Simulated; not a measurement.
# TiNH₃+ (quartet): one geometry, many settings at a displaced geometry (v1)

Aim: run TiNH₃+ (quartet) at one geometry under a spread of methods and options, and see what each costs and gives.

Computed with an electronic-structure code, Gaussian basis. Level: the settings change from run to run.

13 further runs of the same task are left out: 7 that didn't finish, 6 set aside as unsound or not needed. Runs told in other sessions of the task aren't counted.

## Step 1: The geometry

The geometry is a PBE0/def2-TZVP stationary point (not a proven minimum) with its atoms shifted at random (size 0.040 Å).

5 atoms, charge 1, spin multiplicity 4.

Atoms are counted from 1 here; the program's logs count them from 0.

Bond lengths: Ti1–N2 2.182 Å, N2–H3 0.987 Å, N2–H4 0.988 Å, N2–H5 1.046 Å. Angles: Ti1–N2–H3 117.1°, Ti1–N2–H4 109.7°, Ti1–N2–H5 106.6°, H3–N2–H4 107.5°, H3–N2–H5 104.4°, H4–N2–H5 111.5°.

Coordinates:

```xyz
5
charge 1, multiplicity 4
Ti   -0.5893    0.0074    0.0085
N     1.5924   -0.0243   -0.0164
H     2.0287   -0.9082   -0.0566
H     1.9410    0.4438    0.7803
H     1.8883    0.4516   -0.9001
```

## Step 2: HF (ROHF)/def2-SVP

Contents of in.yaml:

```yaml
crystal:
  periodic: [false, false, false]
  atoms:
    - {symbol: Ti, position_ang: [-0.589305, 0.007365, 0.008514]}
    - {symbol: N, position_ang: [1.592361, -0.024255, -0.016402]}
    - {symbol: H, position_ang: [2.028687, -0.908154, -0.056626]}
    - {symbol: H, position_ang: [1.941033, 0.443834, 0.780277]}
    - {symbol: H, position_ang: [1.888317, 0.451634, -0.900054]}
basis:
  gaussian: {orbitals: def2-SVP}
total_charge: 1
magnetization: {spin_polarized: false, initial_magnetization: 3}
hamiltonian: {xc: hf}
output: {forces: true, orbitals: {seedname: orbitals}}
```

On the command line:

```
$ dft run in.yaml --threads 1 --pin off --events-out ev --progress --plain --max-ram 2393MiB
```

Log, cut to the lines that bear on the results:

```text
Functional definition: HF
  name "HF"
  cite "Fock, Z. Phys. 61, 126 (1930) doi:10.1007/BF01340294"
  parent pbe
[...]
649 factors; integrals over basis functions are off by at most 1.1e-3 eV
[...]
mean field -24607.01662636 eV, -904.2911817837 hartree, gradient 8.2e-6 eV, S^2 3.750000; 4 other end points of the search recorded, 0 dependent functions left out
[...]
reference -24607.01662636 eV, -904.2911817837 hartree; 17, 14 occupied and 43, 46 virtual orbitals, 649 factors
Total energy: -24607.01662636 eV, -904.2911817837 hartree
Atom 0 at    -0.589305     0.007365     0.008514 Å, force    -0.932189    -0.080630     0.037268 eV/Å
Atom 1 at     1.592361    -0.024255    -0.016402 Å, force    -0.419590     0.836293    -2.378267 eV/Å
Atom 2 at     2.028687    -0.908154    -0.056626 Å, force     0.579033    -1.241465     0.112290 eV/Å
Atom 3 at     1.941033     0.443834     0.780277 Å, force     0.829810     0.796460     0.715350 eV/Å
Atom 4 at     1.888317     0.451634    -0.900054 Å, force    -0.057065    -0.310658     1.513359 eV/Å
Dipole moment:     0.343759    -0.001044    -0.022445 e Å
```

Run time: 6 s. Hardware: 1 thread of Arm Neoverse V1, shared host.

## Step 3: BCCD on ROHF/STO-3G

in.yaml: that of step 2 with these lines changed.

```diff
@@ -9,6 +9,6 @@
 basis:
-  gaussian: {orbitals: def2-SVP}
+  gaussian: {orbitals: STO-3G}
 total_charge: 1
 magnetization: {spin_polarized: false, initial_magnetization: 3}
-hamiltonian: {xc: hf}
-output: {forces: true, orbitals: {seedname: orbitals}}
+correlation: {method: bccd, electrons: outside_noble_gas}
+output: {forces: true}
```

Launched as before.

Log, cut to the lines that bear on the results:

```text
Functional definition: HF
  name "HF"
  cite "Fock, Z. Phys. 61, 126 (1930) doi:10.1007/BF01340294"
  parent pbe
[...]
348 factors; integrals over basis functions are off by at most 1.5e-4 eV
[...]
mean field -24354.30371412 eV, -895.0041535540 hartree, gradient 1.3e-6 eV, S^2 3.750000; 22 other end points of the search recorded, 0 dependent functions left out
[...]
determinant -24354.30371412 eV, -895.0041535540 hartree, with singles and doubles -24356.48162963 eV, -895.0841904726 hartree
determinant -24354.26025476 eV, -895.0025564520 hartree, with singles and doubles -24356.43528688 eV, -895.0824874082 hartree
determinant -24354.23471727 eV, -895.0016179664 hartree, with singles and doubles -24356.41454340 eV, -895.0817250993 hartree
determinant -24354.22560876 eV, -895.0012832351 hartree, with singles and doubles -24356.40523019 eV, -895.0813828452 hartree
[...]
reference -24354.30371412 eV, -895.0041535540 hartree; 7, 4 occupied and 9, 12 virtual orbitals, 348 factors
second order -1.68619376 eV of doubles, -0.00108661 eV of singles
cycle   1  -2.20658616 eV  change    2.5e-3 eV  update   4.7e-3
[...]
cycle 129  -2.20424830 eV  change   -2.6e-9 eV  update   1.1e-8
[...]
Total energy: -24356.50796242 eV, -895.0851581847 hartree
Atom 0 at    -0.589305     0.007365     0.008514 Å, force     0.472354    -0.158563     0.034073 eV/Å
Atom 1 at     1.592361    -0.024255    -0.016402 Å, force    -4.626746     1.132614    -2.884219 eV/Å
Atom 2 at     2.028687    -0.908154    -0.056626 Å, force     1.724110    -3.845995     0.036433 eV/Å
Atom 3 at     1.941033     0.443834     0.780277 Å, force     1.865027     2.185334     2.930092 eV/Å
Atom 4 at     1.888317     0.451634    -0.900054 Å, force     0.565254     0.686611    -0.116378 eV/Å
Dipole moment:     0.575344    -0.000569    -0.022902 e Å
```

It took 14 s on 1 thread of Arm Neoverse V1, shared host.

From the report: correlation -2.2042 eV; largest double amplitude 0.48.

## Step 4: HF (ROHF)/def2-SVP

in.yaml: that of step 3 with these lines changed.

```diff
@@ -9,6 +9,7 @@
 basis:
-  gaussian: {orbitals: STO-3G}
+  gaussian: {orbitals: def2-SVP}
 total_charge: 1
 magnetization: {spin_polarized: false, initial_magnetization: 3}
-correlation: {method: bccd, electrons: outside_noble_gas}
-output: {forces: true}
+hamiltonian: {xc: hf}
+accuracy: high
+output: {orbitals: {seedname: orbitals}}
```

Launched as before.

Log, cut to the lines that bear on the results:

```text
Functional definition: HF
  name "HF"
  cite "Fock, Z. Phys. 61, 126 (1930) doi:10.1007/BF01340294"
  parent pbe
[...]
1400 factors; integrals over basis functions are off by at most 4.1e-9 eV
[...]
mean field -24607.01665252 eV, -904.2911827452 hartree, gradient 2.5e-8 eV, S^2 3.750000; 4 other end points of the search recorded, 0 dependent functions left out
reference -24607.01665252 eV, -904.2911827452 hartree; 17, 14 occupied and 43, 46 virtual orbitals, 1400 factors
Total energy: -24607.01665252 eV, -904.2911827452 hartree
```

Wall time 6.5 s (1 thread of Arm Neoverse V1, shared host).

## Step 5: CISD/def2-SVP

in.yaml: that of step 4 with these lines changed.

```diff
@@ -12,4 +12,4 @@
 magnetization: {spin_polarized: false, initial_magnetization: 3}
-hamiltonian: {xc: hf}
+correlation: {active_space: {ras: {orbitals: [4, 3, 43], electrons: 11, max_holes: 2, max_particles: 2}, fixed_orbitals: true}}
 accuracy: high
-output: {orbitals: {seedname: orbitals}}
+scf: {lower_state_search: off}
```

The command is unchanged.

Log, cut to the lines that bear on the results:

```text
Functional definition: HF
  name "HF"
  cite "Fock, Z. Phys. 61, 126 (1930) doi:10.1007/BF01340294"
  parent pbe
[...]
1400 factors; integrals over basis functions are off by at most 4.1e-9 eV
[...]
mean field -24607.01665252 eV, -904.2911827452 hartree, gradient 2.5e-8 eV, S^2 3.750000; 0 other end points of the search recorded, 0 dependent functions left out
reference -24607.01665252 eV, -904.2911827452 hartree; 17, 14 occupied and 43, 46 virtual orbitals, 1400 factors
state -24612.69769664 eV, -904.4999572658 hartree
Total energy: -24612.69769664 eV, -904.4999572658 hartree
Checks for a lower state left out: stability, starts, cluster_reference, orbital_swaps, neighbouring_geometries, increment
```

Wall time 18 s (1 thread of Arm Neoverse V1, shared host).

From the report: 394,513 determinants.

## Step 6: MP2 on UHF/STO-3G

Contents of in.yaml:

```yaml
crystal:
  periodic: [false, false, false]
  atoms:
    - {symbol: Ti, position_ang: [-0.589305, 0.007365, 0.008514]}
    - {symbol: N, position_ang: [1.592361, -0.024255, -0.016402]}
    - {symbol: H, position_ang: [2.028687, -0.908154, -0.056626]}
    - {symbol: H, position_ang: [1.941033, 0.443834, 0.780277]}
    - {symbol: H, position_ang: [1.888317, 0.451634, -0.900054]}
basis:
  gaussian: {orbitals: STO-3G}
total_charge: 1
magnetization: {spin_polarized: true, initial_magnetization: 3}
hamiltonian: {pseudopotentials: {relativity: none}}
correlation: {method: mp2, electrons: outside_noble_gas}
output: {forces: true}
```

The command is unchanged.

Log, cut to the lines that bear on the results:

```text
Functional definition: HF
  name "HF"
  cite "Fock, Z. Phys. 61, 126 (1930) doi:10.1007/BF01340294"
  parent pbe
[...]
348 factors; integrals over basis functions are off by at most 1.5e-4 eV
[...]
mean field -24354.34427362 eV, -895.0056440881 hartree, gradient 1.6e-6 eV, S^2 3.751897; 13 other end points of the search recorded, 0 dependent functions left out
10 core orbitals not correlated: weight in the atoms' cores, before any rotation towards them, 0.999 or more for the frozen orbitals, at most 0.000 for the correlated occupied ones
reference -24354.34427362 eV, -895.0056440881 hartree; 7, 4 occupied and 9, 12 virtual orbitals, 348 factors
second order -1.68564310 eV of doubles, -0.00000000 eV of singles
[...]
Total energy: -24356.02991672 eV, -895.0675903294 hartree
Atom 0 at    -0.589305     0.007365     0.008514 Å, force     0.531464    -0.159049     0.032815 eV/Å
Atom 1 at     1.592361    -0.024255    -0.016402 Å, force    -4.335093     1.155855    -2.946359 eV/Å
Atom 2 at     2.028687    -0.908154    -0.056626 Å, force     1.586846    -3.596474     0.052135 eV/Å
Atom 3 at     1.941033     0.443834     0.780277 Å, force     1.755471     2.054424     2.699630 eV/Å
Atom 4 at     1.888317     0.451634    -0.900054 Å, force     0.461311     0.545244     0.161779 eV/Å
Dipole moment:     0.553153     0.001864    -0.024121 e Å
```

Run time: 2.1 s. Hardware: 1 thread of Arm Neoverse V1, shared host.

From the report: ⟨S²⟩ of the determinant 3.752 (pure quartet: 3.75).

## Step 7: CCSD(T) on ROHF/def2-SVP

Contents of in.yaml:

```yaml
crystal:
  periodic: [false, false, false]
  atoms:
    - {symbol: Ti, position_ang: [-0.589305, 0.007365, 0.008514]}
    - {symbol: N, position_ang: [1.592361, -0.024255, -0.016402]}
    - {symbol: H, position_ang: [2.028687, -0.908154, -0.056626]}
    - {symbol: H, position_ang: [1.941033, 0.443834, 0.780277]}
    - {symbol: H, position_ang: [1.888317, 0.451634, -0.900054]}
basis:
  gaussian: {orbitals: def2-SVP}
total_charge: 1
magnetization: {spin_polarized: false, initial_magnetization: 3}
hamiltonian: {pseudopotentials: {relativity: scalar}}
correlation: {method: ccsd_t, electrons: valence}
scf: {lower_state_search: full}
```

The command is unchanged.

Log, cut to the lines that bear on the results:

```text
Functional definition: HF
  name "HF"
  cite "Fock, Z. Phys. 61, 126 (1930) doi:10.1007/BF01340294"
  parent pbe
[...]
649 factors; integrals over basis functions are off by at most 1.1e-3 eV
[...]
mean field -24708.25115557 eV, -908.0114821132 hartree, gradient 5.7e-9 eV, S^2 3.750000; 28 other end points of the search recorded, 0 dependent functions left out
[...]
determinant -24708.25115557 eV, -908.0114821132 hartree, with singles and doubles -24718.47744022 eV, -908.3872911425 hartree
determinant -24708.22881061 eV, -908.0106609509 hartree, with singles and doubles -24718.44962995 eV, -908.3862691338 hartree
determinant -24708.14884275 eV, -908.0077221863 hartree, with singles and doubles -24718.37654437 eV, -908.3835832881 hartree
determinant -24708.14046256 eV, -908.0074142200 hartree, with singles and doubles -24718.36793072 eV, -908.3832667423 hartree
[...]
determinant -24708.14046256 eV, -908.0074142200 hartree, with singles and doubles -24718.37824307 eV, -908.3836457142 hartree
determinant -24708.01248597 eV, -908.0027111671 hartree, with singles and doubles -24718.35257323 eV, -908.3827023650 hartree
determinant -24708.00314688 eV, -908.0023679619 hartree, with singles and doubles -24718.34206549 eV, -908.3823162128 hartree
determinant -24707.74462170 eV, -907.9928673367 hartree, with singles and doubles -24718.10737173 eV, -908.3736913761 hartree
6 core orbitals not correlated: weight in the atoms' cores, before any rotation towards them, 1.000 or more for the frozen orbitals, at most 0.000 for the correlated occupied ones
reference -24708.25115557 eV, -908.0114821132 hartree; 11, 8 occupied and 43, 46 virtual orbitals, 649 factors
second order -9.24123342 eV of doubles, -0.06188829 eV of singles
cycle   1  -10.23258823 eV  change   -1.5e-6 eV  update   5.3e-6
perturbative correction -0.20513239 eV, -0.0075384764 hartree
Total energy: -24718.68887620 eV, -908.3950612712 hartree
Relativity: scalar
```

Run time: 3.2 min. Hardware: 1 thread of Arm Neoverse V1, shared host; peak memory 0.26 GiB.

From the report: correlation -10.4377 eV; T1 0.023; largest double amplitude 0.03.

## Step 8: CCSD/def2-SVP

in.yaml: that of step 7 with these lines changed.

```diff
@@ -12,4 +12,5 @@
 magnetization: {spin_polarized: false, initial_magnetization: 3}
-hamiltonian: {pseudopotentials: {relativity: scalar}}
-correlation: {method: ccsd_t, electrons: valence}
-scf: {lower_state_search: full}
+hamiltonian: {xc: {name: PBE}}
+correlation: {method: ccsd, electrons: valence}
+accuracy: high
+output: {forces: true}
```

The command is unchanged.

Log, cut to the lines that bear on the results:

```text
Functional definition: PBE
  name "PBE"
  cite "Perdew, Burke & Ernzerhof, Phys. Rev. Lett. 77, 3865 (1996) doi:10.1103/PhysRevLett.77.3865"
  parent pbe
[...]
1400 factors; integrals over basis functions are off by at most 4.1e-9 eV
[...]
mean field -24633.99121968 eV, -905.2824798044 hartree, gradient 2.0e-8 eV, S^2 3.750000; 10 other end points of the search recorded, 0 dependent functions left out
[...]
6 core orbitals not correlated: weight in the atoms' cores, before any rotation towards them, 1.000 or more for the frozen orbitals, at most 0.000 for the correlated occupied ones
reference -24606.29555836 eV, -904.2646830234 hartree; 11, 8 occupied and 43, 46 virtual orbitals, 1400 factors
second order -9.77961025 eV of doubles, -0.40796109 eV of singles
cycle   1  -10.61303113 eV  change   -4.3e-1 eV  update   6.6e-2
[...]
cycle 128  -10.94755641 eV  change   8.7e-10 eV  update   1.9e-9
[...]
Total energy: -24617.24311477 eV, -904.6669983011 hartree
Atom 0 at    -0.589305     0.007365     0.008514 Å, force    -0.511128    -0.078371     0.026358 eV/Å
Atom 1 at     1.592361    -0.024255    -0.016402 Å, force    -1.358678     0.845433    -2.289424 eV/Å
Atom 2 at     2.028687    -0.908154    -0.056626 Å, force     0.819226    -1.768418     0.066918 eV/Å
Atom 3 at     1.941033     0.443834     0.780277 Å, force     0.987506     1.067088     1.207320 eV/Å
Atom 4 at     1.888317     0.451634    -0.900054 Å, force     0.063074    -0.065732     0.988828 eV/Å
Dipole moment:     0.235665     0.003972    -0.020627 e Å
```

Wall time 3.4 min (1 thread of Arm Neoverse V1, shared host); peak memory 0.5 GiB.

From the report: correlation -10.9476 eV; T1 0.050; largest double amplitude 0.03. The orbitals are Kohn-Sham ones, so correlation energy and T1 don't compare with those on Hartree-Fock orbitals.

## Step 9: All runs side by side

```csv
level,correlated,functions,energy (eV),time
HF (ROHF)/def2-SVP,,60,-24607.0166,6 s
BCCD on ROHF/STO-3G,outside noble gas,26,-24356.5080,14 s
HF (ROHF)/def2-SVP,,60,-24607.0167,6.5 s
CISD/def2-SVP,outside noble gas,60,-24612.6977,18 s
MP2 on UHF/STO-3G,outside noble gas,26,-24356.0299,2.1 s
CCSD(T) on ROHF/def2-SVP (relativity set),valence,60,-24718.6889,3.2 min
CCSD/def2-SVP (on PBE orbitals),valence,60,-24617.2431,3.4 min
```

## Step 10: Summary of results

```
quantity                                     value
    runs                                         7
quickest                  MP2 on UHF/STO-3G, 2.1 s
 slowest  CCSD/def2-SVP (on PBE orbitals), 3.4 min
```

In words: Total energies in different bases, with other cores or another treatment of relativity can't be set against each other. CCSD/def2-SVP (on PBE orbitals) took 95 times as long as MP2 on UHF/STO-3G; the jobs differ in more than the method.
